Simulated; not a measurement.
# CH₆AlClSi: single points with varied inputs, part 2 of 2

Gaussian basis; the settings change from run to run.

**6. B2GP-PLYP/x2c-TZVPPall**

Set apart from the defaults: charge +1, multiplicity 2, finite nuclei, relativity set to scalar.

in.yaml reads:

```yaml
crystal:
  periodic: [false, false, false]
  atoms:
    - {symbol: Si, position_ang: [-1.309297, 1.376663, 0.095020]}
    - {symbol: Al, position_ang: [0.498609, -0.017186, -0.784146]}
    - {symbol: C, position_ang: [1.384544, -1.244053, 0.470037]}
    - {symbol: Cl, position_ang: [0.035341, -2.338282, -0.172143]}
    - {symbol: H, position_ang: [-0.891157, 2.805777, 0.205113]}
    - {symbol: H, position_ang: [-1.722393, 0.935492, 1.458896]}
    - {symbol: H, position_ang: [-2.521939, 1.347194, -0.772309]}
    - {symbol: H, position_ang: [1.057472, 0.016297, -2.266498]}
    - {symbol: H, position_ang: [1.234827, -1.187385, 1.545007]}
    - {symbol: H, position_ang: [2.317093, -1.745718, 0.224024]}
basis:
  gaussian: {orbitals: x2c-TZVPPall, nuclear_model: gaussian}
total_charge: 1
magnetization: {spin_polarized: true, initial_magnetization: 1}
hamiltonian: {xc: {name: B2GP-PLYP}, pseudopotentials: {relativity: scalar}}
output: {forces: true}
```

Launch:

```
dft run in.yaml --threads 2 --pin off --events-out ev --progress --plain --max-ram 4352MiB
```

Output (excerpt; [...] marks lines left out):

```text
Functional definition: B2GP-PLYP
  name "B2GP-PLYP"
  cite "Karton, Tarnopolsky, Lamère, Schatz & Martin, J. Phys. Chem. A 112, 12868 (2008) doi:10.1021/jp801805p"
  cite "Becke, Phys. Rev. A 38, 3098 (1988) doi:10.1103/PhysRevA.38.3098"
  cite "Lee, Yang & Parr, Phys. Rev. B 37, 785 (1988) doi:10.1103/PhysRevB.37.785"
[...]
1382 factors; integrals over basis functions are off by at most 1.0e-3 eV
[...]
mean field -28169.58849356 eV, -1035.2132831055 hartree, gradient 5.2e-6 eV, S^2 0.762789; 2 other end points of the search recorded, 0 dependent functions left out
16 core orbitals not correlated: weight in the atoms' cores, before any rotation towards them, 1.000 or more for the frozen orbitals, at most 0.000 for the correlated occupied ones
reference -28169.58863884 eV, -1035.2132884443 hartree; 12, 11 occupied and 213, 214 virtual orbitals, 1382 factors
[...]
Relativity: scalar
Atom 0 at    -1.309297     1.376663     0.095020 Å, force    -2.752845     2.253606     1.464164 eV/Å
Atom 1 at     0.498609    -0.017186    -0.784146 Å, force     2.042545    -1.994188    -0.866628 eV/Å
Atom 2 at     1.384544    -1.244053     0.470037 Å, force    -0.398702    -0.023698     0.903967 eV/Å
Atom 3 at     0.035341    -2.338282    -0.172143 Å, force    -0.129087     0.346216    -0.286751 eV/Å
Atom 4 at    -0.891157     2.805777     0.205113 Å, force     0.567973    -0.496229    -0.289360 eV/Å
Atom 5 at    -1.722393     0.935492     1.458896 Å, force     0.578302    -0.436384    -0.334744 eV/Å
Atom 6 at    -2.521939     1.347194    -0.772309 Å, force     0.601872    -0.479813    -0.291187 eV/Å
Atom 7 at     1.057472     0.016297    -2.266498 Å, force    -0.582724     0.401870     0.046999 eV/Å
Atom 8 at     1.234827    -1.187385     1.545007 Å, force     0.081573     0.026649    -0.188219 eV/Å
Atom 9 at     2.317093    -1.745718     0.224024 Å, force    -0.008908     0.401970    -0.158241 eV/Å
Dipole moment:     0.003412     0.719182     0.082725 e Å
```

It took 66 s on 2 threads of Intel Xeon Platinum 8175M at 2.50GHz, shared host; peak memory 1.2 GiB.

Largest force 3.847 eV/Å, ⟨S²⟩ 0.763.

**7. wB97M-V/def2-mTZVP**

Set apart from the defaults: density fitting with def2-universal-jkfit, high accuracy.

in.yaml, as its differences from that of step 6:

```diff
@@ -14,6 +14,5 @@
 basis:
-  gaussian: {orbitals: x2c-TZVPPall, nuclear_model: gaussian}
-total_charge: 1
-magnetization: {spin_polarized: true, initial_magnetization: 1}
-hamiltonian: {xc: {name: B2GP-PLYP}, pseudopotentials: {relativity: scalar}}
+  gaussian: {orbitals: def2-mTZVP, fitting: {mean_field: def2-universal-jkfit}}
+hamiltonian: {xc: {name: wB97M-V}}
+accuracy: high
 output: {forces: true}
```

Launched as before.

Output (excerpt; [...] marks lines left out):

```text
Functional definition: wB97M-V
  name "wB97M-V"
  cite "Mardirossian & Head-Gordon, J. Chem. Phys. 144, 214110 (2016) doi:10.1063/1.4952647"
  cite "Becke, J. Chem. Phys. 107, 8554 (1997) doi:10.1063/1.475007"
  cite "Vydrov & Van Voorhis, J. Chem. Phys. 133, 244103 (2010) doi:10.1063/1.3521275"
  # Of w^i u^j: cxij and so on, Table III.
[...]
  gx(w, u) = 1 - cx + cx01*u + cx10*w
  gss(w, u) = css00 + css04*u^4 + css10*w + css20*w^2 + css43*w^4*u^3
  gos(w, u) = cos00 + cos10*w + (cos20 + cos21*u)*w^2 + (cos60 + cos61*u)*w^6
[...]
      + integral(e_c_pw_mod_opposite_spin*gos(b97_w_opposite, b97_u_opposite)) + vv10(b, c)
567 factors; integrals over basis functions are off by at most 6.9e-1 eV
567 factors; integrals over basis functions are off by at most 8.8e-8 eV
[...]
Atom 0 at    -1.309297     1.376663     0.095020 Å, force    -0.005957     0.016026    -0.007699 eV/Å
Atom 1 at     0.498609    -0.017186    -0.784146 Å, force    -0.013754     0.209968    -0.082542 eV/Å
Atom 2 at     1.384544    -1.244053     0.470037 Å, force     0.366967     0.220068     0.209086 eV/Å
Atom 3 at     0.035341    -2.338282    -0.172143 Å, force    -0.402871    -0.420646    -0.157117 eV/Å
Atom 4 at    -0.891157     2.805777     0.205113 Å, force    -0.045797    -0.129239    -0.004234 eV/Å
Atom 5 at    -1.722393     0.935492     1.458896 Å, force     0.035104     0.040380    -0.119016 eV/Å
Atom 6 at    -2.521939     1.347194    -0.772309 Å, force     0.107993     0.003594     0.085739 eV/Å
Atom 7 at     1.057472     0.016297    -2.266498 Å, force    -0.042435    -0.010182     0.097426 eV/Å
Atom 8 at     1.234827    -1.187385     1.545007 Å, force     0.053775     0.005732    -0.073537 eV/Å
Atom 9 at     2.317093    -1.745718     0.224024 Å, force    -0.053026     0.064299     0.051893 eV/Å
Dipole moment:     0.335492    -0.085567     0.174864 e Å
```

Wall time 56 s (2 threads of Intel Xeon Platinum 8175M at 2.50GHz, shared host); peak memory 0.59 GiB.

Largest force 0.603 eV/Å, dipole 1.86 D.

**8. rPW86-PBE/def2-TZVP**

Options: a grid of angular degree 11, D3(BJ) with three-body dispersion.

in.yaml, as its differences from that of step 7:

```diff
@@ -14,5 +14,4 @@
 basis:
-  gaussian: {orbitals: def2-mTZVP, fitting: {mean_field: def2-universal-jkfit}}
-hamiltonian: {xc: {name: wB97M-V}}
-accuracy: high
+  gaussian: {orbitals: def2-TZVP, final_grid: {core_spheres: 5, valence_spheres: 4, degree: 11}}
+hamiltonian: {xc: {name: rPW86-PBE}, dispersion: d3bjatm}
 output: {forces: true}
```

Launched as before.

Output (excerpt; [...] marks lines left out):

```text
Functional definition: rPW86-PBE
  name "rPW86-PBE"
  cite "Murray, Lee & Langreth, J. Chem. Theory Comput. 5, 2754 (2009) doi:10.1021/ct900365q"
  cite "Perdew, Burke & Ernzerhof, Phys. Rev. Lett. 77, 3865 (1996) doi:10.1103/PhysRevLett.77.3865"
  parent pbe
[...]
1211 factors; their error is unknown
[...]
mean field -28161.63612063 eV, -1034.9210387904 hartree, gradient 1.9e-5 eV, S^2 0.000000; 0 other end points of the search recorded, 0 dependent functions left out
[...]
reference -28161.63629277 eV, -1034.9210451166 hartree; 28, 28 occupied and 150, 150 virtual orbitals, 1211 factors
Total energy: -28161.86514175 eV, -1034.9294551615 hartree
Atom 0 at    -1.309297     1.376663     0.095020 Å, force     0.031620     0.007136     0.021020 eV/Å
Atom 1 at     0.498609    -0.017186    -0.784146 Å, force    -0.030672     0.163824    -0.141928 eV/Å
Atom 2 at     1.384544    -1.244053     0.470037 Å, force     0.620692     0.199806     0.331264 eV/Å
Atom 3 at     0.035341    -2.338282    -0.172143 Å, force    -0.476305    -0.478366    -0.174910 eV/Å
Atom 4 at    -0.891157     2.805777     0.205113 Å, force     0.020247     0.059815    -0.009714 eV/Å
Atom 5 at    -1.722393     0.935492     1.458896 Å, force    -0.045657    -0.036822     0.071763 eV/Å
Atom 6 at    -2.521939     1.347194    -0.772309 Å, force    -0.063958     0.006253    -0.040937 eV/Å
Atom 7 at     1.057472     0.016297    -2.266498 Å, force     0.030509     0.012174    -0.038903 eV/Å
Atom 8 at     1.234827    -1.187385     1.545007 Å, force    -0.072874     0.063125     0.053110 eV/Å
Atom 9 at     2.317093    -1.745718     0.224024 Å, force    -0.013602     0.003055    -0.070765 eV/Å
Dipole moment:     0.285546    -0.131682     0.187443 e Å
```

Wall time 3.6 s (2 threads of Intel Xeon Platinum 8175M at 2.50GHz, shared host).

Largest force 0.731 eV/Å, dipole 1.76 D.

**9. revPBE0/def2-TZVP**

Set apart from the defaults: multiplicity 3, atoms shaken by 0.08 Å, D4 dispersion, the search for lower states set to light.

in.yaml reads:

```yaml
crystal:
  periodic: [false, false, false]
  atoms:
    - {symbol: Si, position_ang: [-1.292468, 1.380814, 0.164082]}
    - {symbol: Al, position_ang: [0.496819, 0.011952, -0.756308]}
    - {symbol: C, position_ang: [1.393838, -1.167598, 0.397271]}
    - {symbol: Cl, position_ang: [0.040533, -2.481839, -0.158233]}
    - {symbol: H, position_ang: [-0.773424, 2.750819, 0.111423]}
    - {symbol: H, position_ang: [-1.760131, 0.843027, 1.450216]}
    - {symbol: H, position_ang: [-2.483194, 1.301238, -0.684490]}
    - {symbol: H, position_ang: [1.093855, -0.043406, -2.294479]}
    - {symbol: H, position_ang: [1.276575, -1.197480, 1.532592]}
    - {symbol: H, position_ang: [2.370995, -1.887786, 0.098777]}
basis:
  gaussian: {orbitals: def2-TZVP}
magnetization: {spin_polarized: true, initial_magnetization: 2}
hamiltonian: {xc: {name: revPBE0}, dispersion: d4}
scf: {lower_state_search: light}
```

The command is unchanged.

Output (excerpt; [...] marks lines left out):

```text
Functional definition: revPBE0
  name "revPBE0"
  cite "Zhang & Yang, Phys. Rev. Lett. 80, 890 (1998) doi:10.1103/PhysRevLett.80.890"
  cite "Adamo & Barone, J. Chem. Phys. 110, 6158 (1999) doi:10.1063/1.478522"
  cite "Perdew, Burke & Ernzerhof, Phys. Rev. Lett. 77, 3865 (1996) doi:10.1103/PhysRevLett.77.3865"
[...]
1259 factors; their error is unknown
[...]
mean field -28122.80071453 eV, -1033.4938639401 hartree, gradient 4.9e-5 eV, S^2 2.006212; 4 other end points of the search recorded, 0 dependent functions left out
reference -28122.80076448 eV, -1033.4938657758 hartree; 29, 27 occupied and 149, 151 virtual orbitals, 1259 factors
Total energy: -28123.31084101 eV, -1033.5126107424 hartree
```

Wall time 15 s (2 threads of Intel Xeon Platinum 8175M at 2.50GHz, shared host); peak memory 0.57 GiB.

⟨S²⟩ 2.006.

**10. B97M-V/cc-pVTZ-DK**

Options: the search for lower states set to off.

in.yaml reads:

```yaml
crystal:
  periodic: [false, false, false]
  atoms:
    - {symbol: Si, position_ang: [-1.309297, 1.376663, 0.095020]}
    - {symbol: Al, position_ang: [0.498609, -0.017186, -0.784146]}
    - {symbol: C, position_ang: [1.384544, -1.244053, 0.470037]}
    - {symbol: Cl, position_ang: [0.035341, -2.338282, -0.172143]}
    - {symbol: H, position_ang: [-0.891157, 2.805777, 0.205113]}
    - {symbol: H, position_ang: [-1.722393, 0.935492, 1.458896]}
    - {symbol: H, position_ang: [-2.521939, 1.347194, -0.772309]}
    - {symbol: H, position_ang: [1.057472, 0.016297, -2.266498]}
    - {symbol: H, position_ang: [1.234827, -1.187385, 1.545007]}
    - {symbol: H, position_ang: [2.317093, -1.745718, 0.224024]}
basis:
  gaussian: {orbitals: cc-pVTZ-DK}
hamiltonian: {xc: {name: B97M-V}}
scf: {lower_state_search: off}
```

Same command.

Output (excerpt; [...] marks lines left out):

```text
Functional definition: B97M-V
  name "B97M-V"
  cite "Mardirossian & Head-Gordon, J. Chem. Phys. 142, 074111 (2015) doi:10.1063/1.4907719"
  cite "Becke, J. Chem. Phys. 107, 8554 (1997) doi:10.1063/1.475007"
  cite "Vydrov & Van Voorhis, J. Chem. Phys. 133, 244103 (2010) doi:10.1063/1.3521275"
  # Of w^i u^j: cxij and so on, Table III.
[...]
  gx(w, u) = cx00 + cx01*u + cx02*u^2 + (cx10 + cx11*u)*w
  gss(w, u) = css00 + css02*u^2 + css10*w + (css32*w^3 + css42*w^4)*u^2
  gos(w, u) = cos00 + cos01*u + cos03*u^3 + cos10*w + cos32*w^3*u^2
[...]
      + integral(e_c_pw_mod_opposite_spin*gos(b97_w_opposite, b97_u_opposite)) + vv10(b, c)
[...]
1342 factors; their error is unknown
[...]
mean field -28193.42034560 eV, -1036.0890875142 hartree, gradient 9.0e-6 eV, S^2 0.000000; 0 other end points of the search recorded, 0 dependent functions left out
reference -28193.42041740 eV, -1036.0890901525 hartree; 28, 28 occupied and 188, 188 virtual orbitals, 1342 factors
Total energy: -28193.42041740 eV, -1036.0890901525 hartree
Relativity: scalar
Checks for a lower state left out: stability, starts, cluster_reference, orbital_swaps, neighbouring_geometries, increment
```

Run time: 12 s. Hardware: 2 threads of Intel Xeon Platinum 8175M at 2.50GHz, shared host.

**11. All runs side by side**

```tsv
level	charge	multiplicity	geometry	functions	energy (eV)	time
B3LYP5/6-31G	0	1	relaxed	60	-28124.058	3 s
r2SCANh/cc-pVDZ	-1	2	relaxed, point charge	98	-28125.638	21 s
SPW92/def2-SVP	0	1	relaxed, point charge	98	-28010.000	1.1 s
SVWN5/def2-SVP	0	1	shaken	98	-28008.701	0.75 s
B2GP-PLYP/x2c-TZVPPall	1	2	relaxed	241	-28175.845	66 s
wB97M-V/def2-mTZVP	0	1	relaxed	103	-28129.632	56 s
rPW86-PBE/def2-TZVP	0	1	relaxed	178	-28161.865	3.6 s
revPBE0/def2-TZVP	0	3	shaken	178	-28123.311	15 s
B97M-V/cc-pVTZ-DK	0	1	relaxed	216	-28193.420	12 s
```

**12. Summary of results**

What follows sums up all 2 parts.

```
                                         quantity                         value
                                             runs                             9
                                         quickest        SVWN5/def2-SVP, 0.75 s
                                          slowest  B2GP-PLYP/x2c-TZVPPall, 66 s
spread of total energies, same state and geometry                       69.4 eV
                  dipole, same state and geometry                1.76 to 1.86 D
```

B2GP-PLYP/x2c-TZVPPall took 88 times as long as SVWN5/def2-SVP. The jobs differ in tasks and options as well as level. Total energies at one charge and spin differ by 69 eV between levels, so only differences within one level mean anything. Some of these runs are scalar-relativistic and others not, which shifts the totals of all-electron atoms past neon by eV; core potentials, where a basis has them, take the core out of the total altogether. At the PBE0-D4/def2-TZVP geometry and in the same state, runs without warnings or point charges leave forces up to 2.78 eV/Å (B3LYP5/6-31G). At that geometry and state the dipole changes by 6 % between the lowest and highest value.
